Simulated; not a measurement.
**TiHg: a listed cell, distorted in several ways**

Aim: see how energy, forces, stress and gap of TiHg answer to moves of single atoms, further strains and shifts, swapped elements, distortions that keep the symmetry. Nothing is relaxed unless a step says so.

Program: an electronic-structure code. Level of theory: DFT PBEsol, scalar-relativistic, plane waves, PAW. These are calculated values, not measurements.

### 1 The starting structure

The structure is tetragonal, space group P4/mmm (No. 123). The conventional cell has a = 3.009 Å, b = 3.009 Å, c = 4.041 Å, α = 90.00°, β = 90.00°, γ = 90.00°. Around Ti (site symmetry 4/mmm) lie 8 Hg at 2.93 Å and 4 Ti at 3.01 Å. Hg (site symmetry 4/mmm) is surrounded by 8 Ti at 2.93 Å and 4 Hg at 3.01 Å.

As a file:

```cif
data_structure
_symmetry_space_group_name_H-M 'P4/mmm'
_symmetry_Int_Tables_number 123
_cell_length_a 3.0090
_cell_length_b 3.0090
_cell_length_c 4.0410
_cell_angle_alpha 90.000
_cell_angle_beta 90.000
_cell_angle_gamma 90.000
_cell_volume 36.59
loop_
_atom_site_label
_atom_site_type_symbol
_atom_site_symmetry_multiplicity
_atom_site_Wyckoff_symbol
_atom_site_fract_x
_atom_site_fract_y
_atom_site_fract_z
_atom_site_occupancy
Ti1 Ti 1 b 0.00000 0.00000 0.50000 1
Hg1 Hg 1 c 0.50000 0.50000 0.00000 1
```

The structure comes from the Crystallography Open Database.

### 2 One element swapped, cell strained: Hg → Mg, first probe

What differs from the listed cell: Mg takes all sites of Hg, and lengths are scaled by 1.018 as a first guess of the size; strain xx, yy, zz, yz, xz, xy = -2.3, -2.3, -2.3, +0.0, +0.0, +0.0 %.

input.yaml reads:

```yaml
crystal:
  lattice:
    - [2.9953848933, 0.0, 0.0]
    - [0.0, 2.9953848933, 0.0]
    - [0.0, 0.0, 4.0227153053]
  atoms:
    - { symbol: Ti, position: [0.5, 0.5, 0.5] }
    - { symbol: Mg, position: [0.0, 0.0, 0.0] }
basis:
  ecutwfc: 420
kpoints:
  mp_grid: { grid: [6, 6, 4] }
hamiltonian:
  xc: pbesol
scf:
  occupations: { method: gaussian, width: 0.1 }
output:
  forces: true
  stress: true
  eigenvalues: true
```

What it wrote:

```text
Warning: RAYON_NUM_THREADS=1 ignored (pool sized by the plan → 1); use --threads N
Engine: dft, x86_64-unknown-linux-gnu
Pseudopotentials: kind: paw
Pseudopotential: Ti, paw, valence charge 12, recommended cutoff 420 eV (normal), Ti.paw
Pseudopotential: Mg, paw, valence charge 10, recommended cutoff 420 eV (normal), Mg.paw
Functional definition: PBEsol
  exchange = pbesol_x
  correlation = pbesol_c
Crystal: 2 atoms, lattice volume = 36.093 Å³
Basis set: ecut = 420 eV, 709 PW (Γ), exchange–correlation on 48×48×54 points (8 copies of the dense FFT grid, shifted against one another)
Bands: 15, of which v1, the nominal top of the filled ones, is band 11 counted from 1 (10 counted from 0)
Symmetry: 16 space group operations
Space group: P4/mmm (ITA 123), of the structure as read, at distance tolerance 3.3e-5 Å
k-points: 30 of 144
Non-local potential: Ti, projectors of the file, l = 0: 3, l = 1: 2, l = 2: 3, l = 3: 1
Non-local potential: Mg, projectors of the file, l = 0: 3, l = 1: 2, l = 2: 1
PAW form: soft (Blöchl's): semilocal exchange-correlation on the pseudo side does not see the compensation charge
PAW frozen core: Ti, regenerated for the run's functional, and the local potential with it (the file was generated under x = pbe(κ = 0.804, μ = 0.2195149727645171), c = pbe(β = 0.06672455060314922))
PAW frozen core: Mg, regenerated for the run's functional, and the local potential with it (the file was generated under x = pbe(κ = 0.804, μ = 0.2195149727645171), c = pbe(β = 0.06672455060314922))
PAW one-centre angular grid: Ti, 590 points (default); XC on 64 Gauss nodes
PAW one-centre angular grid: Mg, 110 points (default); XC on 64 Gauss nodes
Initial density: superposition of atomic densities (neutral atoms: chi_scale 0, normalization atom), corrected by the library's trained network
Initial wavefunctions: pseudopotential atomic-orbital guess
Functional: x = pbesol(κ = 0.804, μ = 0.12345679012345678), c = pbesol(β = 0.046)
SCF iter   1: F=—  HF=-4385.412443 eV  |F-HF|=—  |Δ(HF+E_count)|=         —  Δρ=6.24e-3  dr2=1.21e-2  ethr=1.77e-3  ⟨swp⟩=5.0  Hψ=2023  notcnv=0
preconditioner: auto → none  [metal: Δε(μ)=0.057 eV  Ē_g=3.603 eV  σ=0.100 eV  W_gap=0.31  n_scr=6 (ndim 8)  ℏωp=15.1 eV  f_vac=0.000  D(μ)=3.09/eV (n_scr^D=36)  sad-step TF]
SCF iter   2: F=—  HF=-4385.409099 eV  |F-HF|=—  |Δ(HF+E_count)|=   3.34e-3  Δρ=3.18e-3  dr2=3.43e-3  ethr=5.52e-5  ⟨swp⟩=2.1  Hψ=816  notcnv=0
SCF iter   3: F=—  HF=-4385.408201 eV  |F-HF|=—  |Δ(HF+E_count)|=   8.98e-4  Δρ=2.32e-4  dr2=1.47e-5  ethr=1.56e-5  ⟨swp⟩=2.9  Hψ=771  notcnv=0
SCF iter   4: F=—  HF=-4385.408205 eV  |F-HF|=—  |Δ(HF+E_count)|=   3.59e-6  Δρ=1.25e-4  dr2=9.31e-6  ethr=6.69e-8  ⟨swp⟩=2.0  Hψ=785  notcnv=0
SCF iter   5: F=—  HF=-4385.408202 eV  |F-HF|=—  |Δ(HF+E_count)|=   2.69e-6  Δρ=2.34e-5  dr2=1.89e-7  ethr=4.23e-8  ⟨swp⟩=2.0  Hψ=532  notcnv=0
SCF iter   6: F=-4385.408202 eV  HF=-4385.408202 eV  |F-HF|=5.91e-10  |Δ(HF+E_count)|=   3.82e-9  Δρ=3.90e-6  dr2=3.77e-9  ethr=4.55e-10  ⟨swp⟩=5.0  Hψ=1555  notcnv=0
SCF 1 converged in 6 iterations: F = -4385.408202 eV  dr2 = 3.77e-9
SCF converged after 6 iterations
Free energy (F): -4385.408202 eV
Harris-Foulkes:  -4385.408202 eV  (|F-HF|=5.91e-10)
Internal energy: -4385.392468 eV  (E = F + TS)
E sigma→0 (E₀):  -4385.400335 eV
Entropy (-TS):   -0.015734 eV (-7.867 meV/atom)
Fermi energy:    9.748978 eV
--- Per-component energies (eV) ---
  E_band       = -500.560713
  E_kinetic    = 347.654913
  E_local      = -2369.405661  (includes V_loc(G=0)·N_el)
  E_nonlocal   = 106.728964
  E_hartree    = 884.134011
  E_xc         = -125.130451
  E_vxc        = -158.370962  (∫ρ·V_xc dr)
  E_paw        = -1302.949060  (= ΣΔE_a)
  E_vpaw       = -195.433752  (= ΣTr[D̂ρ^β])
  E_aug_tail   = 0.000121  (compensation charges beyond the density's cutoff)
  E_ewald      = -1926.623551
  E_core_change = 0.198247  (= ΣΔE_core)
  E_smearing   = -0.015734  (= −TS)
  E_closure    = 0.000000  (closes the sum)
  Σ components = -4385.408202   (vs F -4385.408202, Δ=0.00e0)
--- Forces (eV/Å), atoms counted from 1 ---
  atom   1  Ti     0.00000000     0.00000000     0.00000000
  atom   2  Mg    -0.00000000     0.00000000     0.00000000
  max |Σ_I F_I| component: 6.31e-30 eV/Å
--- Stress (GPa, compression-positive) ---
        1.464570       0.000000       0.000000
        0.000000       1.464570       0.000000
        0.000000       0.000000       3.692827
  P = ⅓ Tr σ = 2.2073 GPa (22.073 kbar)
--- Band table (eV; the first three rows and the last of 30) ---
  k-point 0: bands = ["-64.3471", "-46.7535", "-31.2831", "-31.2810", "-31.2810", "-23.2027", "-22.9318", "-22.9318", "3.0958", "8.5996", "9.1616", "11.6859", "11.6859", "11.8383", "12.5007"]
  k-point 1: bands = ["-64.3470", "-46.7533", "-31.2830", "-31.2809", "-31.2809", "-23.2111", "-22.9316", "-22.9316", "3.7270", "7.6560", "9.2411", "11.1545", "11.5490", "11.5490", "12.5085"]
  k-point 2: bands = ["-64.3470", "-46.7531", "-31.2830", "-31.2808", "-31.2808", "-23.2195", "-22.9315", "-22.9315", "5.2926", "5.6560", "9.3242", "10.9700", "11.4218", "11.4218", "12.5163"]
  k-point 29: bands = ["-64.3419", "-46.6954", "-31.3143", "-31.3143", "-31.2758", "-23.1711", "-23.1711", "-23.1565", "8.1379", "8.7127", "8.7127", "11.8155", "13.1658", "13.2742", "13.7790"]
```

It took 0.44 s on 1 thread of an x86-64 CPU, shared host; peak memory 0.35 GiB.

### 3 Substitution of an element, cell strained: Hg → Mg

Changes to input.yaml since step 2:

```diff
@@ -11,3 +11,3 @@
 kpoints:
-  mp_grid: { grid: [6, 6, 4] }
+  mp_grid: { grid: [14, 14, 10] }
 hamiltonian:
```

What it wrote:

```text
Warning: RAYON_NUM_THREADS=1 ignored (pool sized by the plan → 1); use --threads N
[... 7 set-up lines as earlier in the session ...]
Crystal: 2 atoms, lattice volume = 36.093 Å³
Basis set: ecut = 420 eV, 709 PW (Γ), exchange–correlation on 48×48×54 points (8 copies of the dense FFT grid, shifted against one another)
Bands: 15, of which v1, the nominal top of the filled ones, is band 11 counted from 1 (10 counted from 0)
[... 2 set-up lines as earlier in the session ...]
k-points: 216 of 1960
[... 10 set-up lines as earlier in the session ...]
SCF iter   1: F=—  HF=-4385.418358 eV  |F-HF|=—  |Δ(HF+E_count)|=         —  Δρ=5.66e-3  dr2=9.83e-3  ethr=1.77e-3  ⟨swp⟩=4.9  Hψ=14470  notcnv=0
preconditioner: auto → none  [metal: Δε(μ)=0.005 eV  Ē_g=3.599 eV  σ=0.100 eV  W_gap=0.03  n_scr=6 (ndim 8)  ℏωp=15.1 eV  f_vac=0.000  D(μ)=2.80/eV (n_scr^D=28)  sad-step TF]
SCF iter   2: F=—  HF=-4385.415189 eV  |F-HF|=—  |Δ(HF+E_count)|=   3.17e-3  Δρ=2.69e-3  dr2=2.44e-3  ethr=4.47e-5  ⟨swp⟩=2.0  Hψ=6086  notcnv=0
SCF iter   3: F=—  HF=-4385.414442 eV  |F-HF|=—  |Δ(HF+E_count)|=   7.47e-4  Δρ=2.46e-4  dr2=1.04e-5  ethr=1.11e-5  ⟨swp⟩=2.5  Hψ=5539  notcnv=0
SCF iter   4: F=—  HF=-4385.414439 eV  |F-HF|=—  |Δ(HF+E_count)|=   3.02e-6  Δρ=6.76e-5  dr2=2.37e-6  ethr=4.75e-8  ⟨swp⟩=2.0  Hψ=5650  notcnv=0
iter 5 did not close the SCF: its close was put off for the readings that it lacked (scf_convergence_deferred on its scf_iter line)
SCF iter   5: F=-4385.414438 eV  HF=-4385.414438 eV  |F-HF|=3.67e-8  |Δ(HF+E_count)|=   9.21e-7  Δρ=1.53e-5  dr2=7.91e-8  ethr=1.08e-8  ⟨swp⟩=2.0  Hψ=4974  notcnv=0
SCF iter   6: F=-4385.414438 eV  HF=-4385.414438 eV  |F-HF|=1.32e-9  |Δ(HF+E_count)|=   2.12e-9  Δρ=3.84e-6  dr2=3.08e-9  ethr=3.60e-10  ⟨swp⟩=3.0  Hψ=12545  notcnv=0
SCF 1 converged in 6 iterations: F = -4385.414438 eV  dr2 = 3.08e-9
SCF converged after 6 iterations
Free energy (F): -4385.414438 eV
Harris-Foulkes:  -4385.414438 eV  (|F-HF|=1.32e-9)
Internal energy: -4385.400270 eV  (E = F + TS)
E sigma→0 (E₀):  -4385.407354 eV
Entropy (-TS):   -0.014168 eV (-7.084 meV/atom)
Fermi energy:    9.792941 eV
--- Per-component energies (eV) ---
  E_band       = -500.536229
  E_kinetic    = 347.666390
  E_local      = -2369.465113  (includes V_loc(G=0)·N_el)
  E_nonlocal   = 106.741614
  E_hartree    = 884.176706
  E_xc         = -125.130068
  E_vxc        = -158.370573  (∫ρ·V_xc dr)
  E_paw        = -1302.964615  (= ΣΔE_a)
  E_vpaw       = -195.460632  (= ΣTr[D̂ρ^β])
  E_aug_tail   = 0.000121  (compensation charges beyond the density's cutoff)
  E_ewald      = -1926.623551
  E_core_change = 0.198247  (= ΣΔE_core)
  E_smearing   = -0.014168  (= −TS)
  E_closure    = 0.000000  (closes the sum)
  Σ components = -4385.414438   (vs F -4385.414438, Δ=0.00e0)
--- Forces (eV/Å), atoms counted from 1 ---
  atom   1  Ti    -0.00000000    -0.00000000     0.00000000
  atom   2  Mg    -0.00000000    -0.00000000     0.00000000
  max |Σ_I F_I| component: 6.43e-30 eV/Å
--- Stress (GPa, compression-positive) ---
        1.032879       0.000000       0.000000
        0.000000       1.032879       0.000000
        0.000000       0.000000       4.272296
  P = ⅓ Tr σ = 2.1127 GPa (21.127 kbar)
--- Band table (eV; the first three rows and the last of 216) ---
  k-point 0: bands = ["-64.3582", "-46.7406", "-31.2942", "-31.2922", "-31.2922", "-23.1984", "-22.9151", "-22.9151", "3.0952", "8.6040", "9.1751", "11.6936", "11.6936", "11.8367", "12.5172"]
  k-point 1: bands = ["-64.3582", "-46.7405", "-31.2942", "-31.2922", "-31.2922", "-23.2000", "-22.9151", "-22.9151", "3.1980", "8.4594", "9.1901", "11.6357", "11.6666", "11.6666", "12.5187"]
  k-point 2: bands = ["-64.3582", "-46.7404", "-31.2942", "-31.2921", "-31.2921", "-23.2042", "-22.9150", "-22.9150", "3.5023", "8.0011", "9.2299", "11.2867", "11.5977", "11.5977", "12.5226"]
  k-point 215: bands = ["-64.3530", "-46.6824", "-31.3255", "-31.3255", "-31.2870", "-23.1545", "-23.1545", "-23.1523", "8.1478", "8.7154", "8.7154", "11.8206", "13.1625", "13.2920", "13.7836"]
```

Run time: 1.9 s. Hardware: 1 thread of an x86-64 CPU, shared host; peak memory 0.42 GiB.

### 4 Substitution of an element, cell strained: Ti → Zr, first probe

Against the listed cell: Zr takes all sites of Ti, and lengths are scaled by 1.031 as a first guess of the size; strain xx, yy, zz, yz, xz, xy = +1.2, +1.2, +1.2, +0.0, +0.0, +0.0 %.

input.yaml reads:

```yaml
crystal:
  lattice:
    - [3.1376303189, 0.0, 0.0]
    - [0.0, 3.1376303189, 0.0]
    - [0.0, 0.0, 4.2137467992]
  atoms:
    - { symbol: Zr, position: [0.5, 0.5, 0.5] }
    - { symbol: Hg, position: [0.0, 0.0, 0.0] }
basis:
  ecutwfc: 420
kpoints:
  mp_grid: { grid: [6, 6, 4] }
hamiltonian:
  xc: pbesol
scf:
  occupations: { method: gaussian, width: 0.1 }
output:
  forces: true
  stress: true
  eigenvalues: true
```

What it wrote:

```text
[... 31 lines left out ...]
SCF 1 converged in 6 iterations: F = -17797.246921 eV  dr2 = 1.07e-8
SCF converged after 6 iterations
Free energy (F): -17797.246921 eV
Harris-Foulkes:  -17797.246921 eV  (|F-HF|=4.72e-9)
Internal energy: -17797.237311 eV  (E = F + TS)
E sigma→0 (E₀):  -17797.242116 eV
Entropy (-TS):   -0.009610 eV (-4.805 meV/atom)
Fermi energy:    16.626523 eV
--- Per-component energies (eV) ---
  E_band       = -426.530434
  E_kinetic    = 937.531592
  E_local      = -3080.445390  (includes V_loc(G=0)·N_el)
  E_nonlocal   = 154.866030
  E_hartree    = 1268.968111
  E_xc         = -381.225674
  E_vxc        = -454.516395  (∫ρ·V_xc dr)
  E_paw        = -12698.624740  (= ΣΔE_a)
  E_vpaw       = -521.902411  (= ΣTr[D̂ρ^β])
  E_aug_tail   = 0.000923  (compensation charges beyond the density's cutoff)
  E_ewald      = -3998.802533
  E_core_change = 0.494372  (= ΣΔE_core)
  E_smearing   = -0.009610  (= −TS)
  E_closure    = 0.000000  (closes the sum)
  Σ components = -17797.246921   (vs F -17797.246921, Δ=0.00e0)
--- Forces (eV/Å), atoms counted from 1 ---
  atom   1  Zr     0.00000000     0.00000000     0.00000000
  atom   2  Hg    -0.00000000     0.00000000     0.00000000
  max |Σ_I F_I| component: 2.76e-30 eV/Å
--- Stress (GPa, compression-positive) ---
        0.573296       0.000000       0.000000
        0.000000       0.573296       0.000000
        0.000000       0.000000      -3.904971
  P = ⅓ Tr σ = -0.9195 GPa (-9.195 kbar)
--- Band table (eV; the first three rows and the last of 30) ---
  k-point 0: bands = ["-98.6836", "-47.0616", "-47.0179", "-47.0179", "-32.1557", "-10.3348", "-9.8464", "-9.8464", "7.8301", "8.4984", "8.8180", "9.6629", "9.6629", "10.1230", "15.8670", "16.1244", "18.2118", "20.0348", "20.0348", "21.0416"]
  k-point 1: bands = ["-98.6836", "-47.0618", "-47.0178", "-47.0178", "-32.1545", "-10.3633", "-9.8470", "-9.8470", "8.2410", "8.5411", "9.2537", "9.7094", "9.7094", "10.1314", "14.3831", "15.6896", "18.0011", "19.2084", "19.2084", "20.9811"]
  k-point 2: bands = ["-98.6836", "-47.0620", "-47.0178", "-47.0178", "-32.1533", "-10.3915", "-9.8477", "-9.8477", "8.5536", "8.5849", "9.7576", "9.7576", "10.1398", "10.4461", "12.2147", "15.5169", "17.9302", "18.6188", "18.6188", "20.9214"]
  k-point 29: bands = ["-98.6824", "-47.0577", "-47.0424", "-47.0424", "-32.0343", "-10.3938", "-10.3938", "-10.2286", "8.7493", "9.1282", "9.1282", "9.9383", "10.7339", "13.9359", "14.5864", "14.5864", "16.7364", "19.4749", "22.5393", "23.4827"]
```

Run time: 0.58 s. Hardware: 1 thread of an x86-64 CPU, shared host; peak memory 0.38 GiB.

### 5 One element swapped, cell strained: Ti → Zr

Changes to input.yaml since step 4:

```diff
@@ -11,3 +11,3 @@
 kpoints:
-  mp_grid: { grid: [6, 6, 4] }
+  mp_grid: { grid: [14, 14, 10] }
 hamiltonian:
@@ -20 +20,2 @@
   eigenvalues: true
+  populations: true
```

What it wrote:

```text
Warning: RAYON_NUM_THREADS=1 ignored (pool sized by the plan → 1); use --threads N
[... 2 set-up lines as earlier in the session ...]
Pseudopotential: Zr, paw, valence charge 12, recommended cutoff 420 eV (normal), Zr.paw
Pseudopotential: Hg, paw, valence charge 20, recommended cutoff 420 eV (normal), Hg.paw
[... 3 set-up lines as earlier in the session ...]
Crystal: 2 atoms, lattice volume = 41.483 Å³
Basis set: ecut = 420 eV, 823 PW (Γ), exchange–correlation on 48×48×60 points (8 copies of the dense FFT grid, shifted against one another)
Bands: 20, of which v1, the nominal top of the filled ones, is band 16 counted from 1 (15 counted from 0)
[... 1 set-up line as earlier in the session ...]
Space group: P4/mmm (ITA 123), of the structure as read, at distance tolerance 3.5e-5 Å
k-points: 216 of 1960
Non-local potential: Zr, projectors of the file, l = 0: 3, l = 1: 2, l = 2: 2, l = 3: 2
Non-local potential: Hg, projectors of the file, l = 0: 3, l = 1: 2, l = 2: 2, l = 3: 1
[... 1 set-up line as earlier in the session ...]
PAW frozen core: Zr, regenerated for the run's functional, and the local potential with it (the file was generated under x = pbe(κ = 0.804, μ = 0.2195149727645171), c = pbe(β = 0.06672455060314922))
PAW frozen core: Hg, regenerated for the run's functional, and the local potential with it (the file was generated under x = pbe(κ = 0.804, μ = 0.2195149727645171), c = pbe(β = 0.06672455060314922))
PAW one-centre angular grid: Zr, 590 points (default); XC on 64 Gauss nodes
PAW one-centre angular grid: Hg, 590 points (default); XC on 64 Gauss nodes
[... 3 set-up lines as earlier in the session ...]
SCF iter   1: F=—  HF=-17797.272352 eV  |F-HF|=—  |Δ(HF+E_count)|=         —  Δρ=4.97e-3  dr2=8.06e-3  ethr=1.77e-3  ⟨swp⟩=4.0  Hψ=16441  notcnv=0
preconditioner: auto → Kerker (q_TF=auto, 2.613 Å⁻¹)  [metal: Δε(μ)=0.003 eV  Ē_g=8.152 eV  σ=0.100 eV  W_gap=0.02  n_scr=14 (ndim 8)  ℏωp=23.1 eV  f_vac=0.000  D(μ)=2.49/eV (n_scr^D=28)]
SCF iter   2: F=—  HF=-17797.271271 eV  |F-HF|=—  |Δ(HF+E_count)|=   1.08e-3  Δρ=2.52e-3  dr2=2.12e-3  ethr=2.52e-5  ⟨swp⟩=2.8  Hψ=7716  notcnv=0
SCF iter   3: F=—  HF=-17797.270687 eV  |F-HF|=—  |Δ(HF+E_count)|=   5.83e-4  Δρ=4.49e-4  dr2=7.43e-5  ethr=6.62e-6  ⟨swp⟩=2.3  Hψ=5926  notcnv=0
SCF iter   4: F=—  HF=-17797.270671 eV  |F-HF|=—  |Δ(HF+E_count)|=   1.70e-5  Δρ=1.18e-4  dr2=6.89e-6  ethr=2.32e-7  ⟨swp⟩=2.1  Hψ=4965  notcnv=0
SCF iter   5: F=—  HF=-17797.270669 eV  |F-HF|=—  |Δ(HF+E_count)|=   1.16e-6  Δρ=2.34e-5  dr2=3.70e-7  ethr=2.15e-8  ⟨swp⟩=2.3  Hψ=5506  notcnv=0
SCF iter   6: F=-17797.270669 eV  HF=-17797.270669 eV  |F-HF|=4.18e-9  |Δ(HF+E_count)|=   9.08e-8  Δρ=4.68e-6  dr2=1.16e-8  ethr=3.13e-10  ⟨swp⟩=4.2  Hψ=14893  notcnv=0
SCF 1 converged in 6 iterations: F = -17797.270669 eV  dr2 = 1.16e-8
SCF converged after 6 iterations
Free energy (F): -17797.270669 eV
Harris-Foulkes:  -17797.270669 eV  (|F-HF|=4.18e-9)
Internal energy: -17797.258271 eV  (E = F + TS)
E sigma→0 (E₀):  -17797.264470 eV
Entropy (-TS):   -0.012398 eV (-6.199 meV/atom)
Fermi energy:    16.709212 eV
--- Per-component energies (eV) ---
  E_band       = -427.026814
  E_kinetic    = 937.433240
  E_local      = -3079.835719  (includes V_loc(G=0)·N_el)
  E_nonlocal   = 154.770956
  E_hartree    = 1268.463311
  E_xc         = -381.232283
  E_vxc        = -454.525630  (∫ρ·V_xc dr)
  E_paw        = -12698.550537  (= ΣΔE_a)
  E_vpaw       = -521.797130  (= ΣTr[D̂ρ^β])
  E_aug_tail   = 0.000922  (compensation charges beyond the density's cutoff)
  E_ewald      = -3998.802533
  E_core_change = 0.494372  (= ΣΔE_core)
  E_smearing   = -0.012398  (= −TS)
  E_closure    = 0.000000  (closes the sum)
  Σ components = -17797.270669   (vs F -17797.270669, Δ=0.00e0)
--- Forces (eV/Å), atoms counted from 1 ---
  atom   1  Zr     0.00000000    -0.00000000     0.00000000
  atom   2  Hg    -0.00000000     0.00000000     0.00000000
  max |Σ_I F_I| component: 1.54e-29 eV/Å
--- Stress (GPa, compression-positive) ---
       -1.628526       0.000000       0.000000
        0.000000      -1.628526       0.000000
        0.000000       0.000000      -0.661029
  P = ⅓ Tr σ = -1.3060 GPa (-13.060 kbar)
--- Band table (eV; the first three rows and the last of 216) ---
  k-point 0: bands = ["-98.7276", "-47.0860", "-47.0679", "-47.0679", "-32.1348", "-10.3124", "-9.8268", "-9.8268", "7.8071", "8.4530", "8.8134", "9.6380", "9.6380", "10.0762", "15.8883", "16.1392", "18.2154", "20.0495", "20.0495", "21.0629"]
  k-point 1: bands = ["-98.7276", "-47.0861", "-47.0679", "-47.0679", "-32.1346", "-10.3179", "-9.8269", "-9.8269", "7.8879", "8.4610", "8.8752", "9.6467", "9.6467", "10.0778", "15.8068", "15.8542", "18.1446", "19.8581", "19.8581", "21.0513"]
  k-point 2: bands = ["-98.7276", "-47.0862", "-47.0679", "-47.0679", "-32.1340", "-10.3323", "-9.8272", "-9.8272", "8.0930", "8.4819", "9.0810", "9.6698", "9.6698", "10.0819", "14.9388", "15.7659", "18.0416", "19.4390", "19.4390", "21.0211"]
  k-point 215: bands = ["-98.7264", "-47.0924", "-47.0924", "-47.0822", "-32.0134", "-10.3739", "-10.3739", "-10.2063", "8.7052", "9.1044", "9.1044", "9.9217", "10.6837", "13.9625", "14.5839", "14.5839", "16.7158", "19.4812", "22.5611", "23.4991"]
--- Löwdin populations: 2 sites ---
  site symbol       q [e]
     0     Zr     12.3874
     1     Hg     19.0657
  spilling = 0.017091 (of n_electrons = 32.000000)
```

It took 3.1 s on 1 thread of an x86-64 CPU, shared host; peak memory 0.48 GiB.

Per atom:

```
atom  Löwdin electrons
 Zr1             12.39
 Hg2             19.07
```

The Löwdin counts miss 0.55 of the 32 electrons, which the atomic orbitals do not span, so they are no charges.

(Continued in part 2 of 2.)
